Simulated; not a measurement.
# KTaO3: the dielectric function from several functionals, part 3 of 4

How does KTaO3 absorb light if electrons and holes don't interact? Plan: HSE06 for the gap; optics with PBE on 6×6×6; optics with r2SCAN on 6×6×6; optics with PBE and scissors to the HSE06 gap on 6×6×6; optics with PBE with spin-orbit coupling on 4×4×4.

Plane waves, PAW; no local fields, no excitons; no spin-orbit coupling unless a run is so named. The steps go on from the part before.

## (5) Optics, PBE + 1.39 eV scissors

The scissors of 1.390 eV comes from the difference of HSE06 and PBE direct gaps in separate runs.

input.yaml

```yaml
crystal:
  lattice:
    - [3.990130971, 0.0, 0.0]
    - [0.0, 3.990130971, 0.0]
    - [0.0, 0.0, 3.990130971]
  atoms:
    - { symbol: K, position: [0.5, 0.5, 0.5] }
    - { symbol: Ta, position: [0.0, 0.0, 0.0] }
    - { symbol: O, position: [0.5, 0.0, 0.0] }
    - { symbol: O, position: [0.0, 0.5, 0.0] }
    - { symbol: O, position: [0.0, 0.0, 0.5] }
kpoints:
  mp_grid: { grid: [6, 6, 6] }
hamiltonian:
  xc: pbe
scf:
  occupations: { method: fixed }
output:
  optics:
    e_range: [0, 14]
    de: 0.05
    sigma: 0.1
    bands: { spectra_wanted_up_to: 14 }
    scissors: 1.39
```

On the command line:

```
dft run input.yaml --threads 4 --pin off --max-ram 5529MiB --backend cpu --events-out ev --progress --plain --runs-dir out
```

The program printed:

```text
Warning: RAYON_NUM_THREADS=4 ignored (pool sized by the plan → 4); use --threads N
Engine: dft, x86_64-unknown-linux-gnu
Pseudopotentials: kind: paw
Pseudopotential: K, paw, valence charge 9, recommended cutoff 420 eV (normal), K.paw
Pseudopotential: Ta, paw, valence charge 13, recommended cutoff 420 eV (normal), Ta.paw
Pseudopotential: O, paw, valence charge 6, recommended cutoff 420 eV (normal), O.paw
Functional definition: PBE
  parameter kappa = 0.804
  parameter beta = 0.06672455060314922
  exchange = pbe_x(kappa = kappa, mu = beta*pi^2/3)
  correlation = pbe_c(beta = beta)
Crystal: 5 atoms, lattice volume = 63.527 Å³
Basis set: ecut = 420 eV, 1237 PW (Γ)
Bands: 25, of which v1, the nominal top of the filled ones, is band 20 counted from 1 (19 counted from 0)
Symmetry: 48 space group operations
Space group: Pm-3m (ITA 221), of the structure as read, at distance tolerance 4.0e-5 Å
k-points: 20 of 216
Non-local potential: K, projectors of the file, l = 0: 3, l = 1: 2, l = 2: 2
Non-local potential: Ta, projectors of the file, l = 0: 3, l = 1: 2, l = 2: 2, l = 3: 1
Non-local potential: O, projectors of the file, l = 0: 2, l = 1: 2, l = 2: 1
PAW form: soft (Blöchl's): semilocal exchange-correlation on the pseudo side does not see the compensation charge
PAW one-centre angular grid: K, 110 points (default); XC on 64 Gauss nodes
PAW one-centre angular grid: Ta, 590 points (default); XC on 64 Gauss nodes
PAW one-centre angular grid: O, 110 points (default); XC on 64 Gauss nodes
Initial density: superposition of atomic densities (neutral atoms: chi_scale 0, normalization atom), corrected by the library's trained network
Initial wavefunctions: pseudopotential atomic-orbital guess
Functional: x = pbe(κ = 0.804, μ = 0.2195149727645171), c = pbe(β = 0.06672455060314922)
SCF iter   1: F=—  HF=-13178.203066 eV  |F-HF|=—  |Δ(HF+E_count)|=         —  Δρ=9.71e-4  dr2=1.88e-4  ethr=1.77e-3  ⟨swp⟩=4.5  Hψ=2113  notcnv=0  defer=49
preconditioner: auto → Resta (q_TF=auto, 2.526 Å⁻¹)  ε∞=4.7  [insulator: Δε(μ)=2.210 eV  Ē_g=13.236 eV  n_scr=18 (ndim 8)  ℏωp=25.5 eV  f_vac=0.012  ε∞_Penn≈4.7]
SCF iter   2: F=—  HF=-13178.203546 eV  |F-HF|=—  |Δ(HF+E_count)|=   4.80e-4  Δρ=5.04e-4  dr2=3.95e-5  ethr=4.71e-7  ⟨swp⟩=2.0  Hψ=1108  notcnv=0  defer=53
SCF iter   3: F=—  HF=-13178.203696 eV  |F-HF|=—  |Δ(HF+E_count)|=   1.50e-4  Δρ=2.47e-4  dr2=9.31e-6  ethr=9.87e-8  ⟨swp⟩=2.0  Hψ=676  notcnv=0  defer=41
SCF iter   4: F=—  HF=-13178.203742 eV  |F-HF|=—  |Δ(HF+E_count)|=   4.58e-5  Δρ=2.22e-5  dr2=2.44e-7  ethr=2.33e-8  ⟨swp⟩=2.0  Hψ=836  notcnv=0  defer=27
SCF iter   5: F=—  HF=-13178.203741 eV  |F-HF|=—  |Δ(HF+E_count)|=   8.67e-7  Δρ=5.59e-6  dr2=2.76e-8  ethr=6.10e-10  ⟨swp⟩=2.2  Hψ=743  notcnv=0  defer=20
SCF iter   6: F=—  HF=-13178.203741 eV  |F-HF|=—  |Δ(HF+E_count)|=   4.28e-9  Δρ=1.29e-6  dr2=9.04e-10  ethr=6.89e-11  ⟨swp⟩=2.0  Hψ=682  notcnv=0  defer=20
SCF iter   7: F=—  HF=-13178.203741 eV  |F-HF|=—  |Δ(HF+E_count)|=  3.64e-10  Δρ=1.73e-7  dr2=1.31e-11  ethr=2.26e-12  ⟨swp⟩=2.0  Hψ=770  notcnv=0  defer=20
SCF iter   8: F=-13178.203741 eV  HF=-13178.203741 eV  |F-HF|=0.00e0  |Δ(HF+E_count)|=  9.09e-12  Δρ=2.89e-8  dr2=3.89e-13  ethr=1.00e-12  ⟨swp⟩=7.8  Hψ=1741  notcnv=0
SCF 1 converged in 8 iterations: F = -13178.203741 eV  dr2 = 3.89e-13
NSCF: frozen V_eff on 20 k-points
Optics k sum: 0 of 20 k-points
[...]
output.optics: what the bands over the 40 summed would add to eps1, eps2 and the energy-loss function is held between a lower and an upper bound (10 Lanczos steps). eps1, eps2 and their loss function (loss_summed_bands) are given on every row as the summed bands alone make them. Along an axis, on a row where the two bounds hold the loss function to about 1 % of the greater of itself and 0.5 % of |1/eps|, its cell (loss_completed) is given, with the completed eps1 and eps2 that it is formed of (a cell that is left empty reads nan in the table and null in the record). The two bounds hold it so along every axis on all 281 rows up to 14.000 eV. The run works to bound the rows up to 14.000 eV and no higher ones: a peak of the loss function over that energy may be left empty with no warning. To have the run work for it, set output.optics.bands.spectra_wanted_up_to to a higher energy. perfect_screening_sum, loss_f_sum_n_eff and, beside carriers, perfect_screening_limit are those of loss_summed_bands: over the bounded function the two sums would run over rows that are not all bounded, and lack what the bands left out lay past the top of the energy grid. Bounded is said of the bands left out alone, which are those that the basis at basis.ecutwfc holds: it says nothing of that cutoff, of the k-point mesh, of what the sum inside its cells errs by (eps2_relative_error), of the factors of all_electron_strengths, nor of how far the SCF is converged. The bands left out are taken at the k-points, and what their mean over the points' cells stands off that by is in neither bound: the run's estimate of it, which the test of a row counts in, is 0.19 % of |eps| at the most among the values given; where the mean stood off by over 0.5 % the points' spread read 0.1 to 3 times that
SCF converged after 8 iterations
Free energy (F): -13178.203741 eV
Harris-Foulkes:  -13178.203741 eV  (|F-HF|=0.00e0)
Internal energy: -13178.203741 eV  (E = F + TS)
E sigma→0 (E₀):  -13178.203741 eV
Fermi energy:    8.770592 eV
--- Per-component energies (eV) ---
  E_band       = -252.639399
  E_kinetic    = 1146.522769
  E_local      = -2224.574762  (includes V_loc(G=0)·N_el)
  E_nonlocal   = 170.546404
  E_hartree    = 778.588424
  E_xc         = -576.177162
  E_vxc        = -652.962261  (∫ρ·V_xc dr)
  E_paw        = -9653.074108  (= ΣΔE_a)
  E_vpaw       = -249.355836  (= ΣTr[D̂ρ^β])
  E_aug_tail   = 0.007434  (compensation charges beyond the density's cutoff)
  E_ewald      = -2820.042741
  E_smearing   = -0.000000  (= −TS)
  E_closure    = 0.000000  (closes the sum)
  Σ components = -13178.203741   (vs F -13178.203741, Δ=0.00e0)
--- Band table (eV; the first three rows and the last of 20) ---
  k-point 0: bands = ["-58.7281", "-25.2483", "-25.2483", "-25.2483", "-18.5373", "-8.7510", "-8.0597", "-8.0597", "-2.0859", "-2.0859", "-2.0859", "6.3657", "6.3657", "6.3657", "7.7218", "7.7218", "7.7218", "8.1591", "8.1591", "8.1591", "10.9887", "10.9887", "10.9887", "15.3957", "15.5731"]
  k-point 1: bands = ["-58.7280", "-25.2709", "-25.2474", "-25.2474", "-18.5304", "-8.6828", "-8.0540", "-7.9046", "-2.0764", "-2.0764", "-2.0504", "5.6952", "6.3343", "6.3343", "7.3282", "7.3282", "7.4906", "7.6011", "8.0473", "8.0473", "11.0267", "11.7765", "11.7765", "15.5863", "15.8145"]
  k-point 2: bands = ["-58.7278", "-25.3154", "-25.2455", "-25.2455", "-18.5166", "-8.6448", "-8.0425", "-7.4392", "-2.0573", "-2.0573", "-1.9784", "4.1385", "6.2706", "6.2706", "6.7138", "6.7138", "6.8588", "7.3763", "7.9655", "7.9655", "11.1053", "13.1376", "13.1376", "15.6051", "16.6969"]
  k-point 19: bands = ["-58.7270", "-25.3286", "-25.3286", "-25.3286", "-18.4802", "-7.1216", "-7.1216", "-7.1216", "-2.3425", "-2.3425", "-2.3425", "3.2787", "3.4141", "3.4141", "4.8851", "4.8851", "4.8851", "8.7706", "8.7706", "8.7706", "15.2684", "15.2684", "15.2684", "17.6794", "17.6794"]
```

It took 10 s on 4 threads of Intel Xeon Platinum 8488C (Sapphire Rapids), shared host; peak memory 0.77 GiB.

optics.tsv begins:

```
# eps_inf(xx yy zz) = 4.692575 4.692575 4.692575
# eps_inf_bands = all
# eps_inf_summed_bands(xx yy zz) = 4.541648 4.541648 4.541648
# eps_inf_completed(xx yy zz) = 4.692575 4.692575 4.692575
# eps2_relative_error = 0.0022
# eps_inf_relative_error = 0.0039
# f_sum_n_eff(xx yy zz) = 24.445050 24.445050 24.445050 of n_electrons = 40.000000
# n_bands = 40
# n_bands_set_by = photon_energy
# valid_up_to_ev = 20.272543
# least_direct_gap_ev = 2.829631e0 at k(fractional) = 0.000000 0.000000 0.000000, k_point = 0, channel = 0, bands = 19 20 (counted from 0)
```

The dielectric function from optics.tsv (isotropic), one row in 13 (narrow peaks fall between the rows):

```tsv
E (eV)	ε₂ xx	ε₁ xx
4.00	0.00	6.81
4.65	3.81	8.74
5.30	4.86	5.80
5.95	5.13	4.77
6.60	5.43	3.29
7.25	5.96	2.11
7.90	1.75	-1.62
8.55	0.19	2.00
9.20	2.28	3.47
9.85	2.58	3.52
10.50	4.39	4.27
11.15	5.27	1.31
11.80	4.04	-0.57
12.45	2.68	0.14
13.10	2.03	0.54
13.75	2.24	0.37
```

The columns hold the bands summed alone, whose ε₁ at zero energy is 4.54, below the completed ε∞ of 4.69.

Tallest peaks of ε₂: 5.5 at 6.30 eV, 7.1 at 7.50 eV, 5.9 at 10.75 eV.

(Continued in part 4 of 4.)
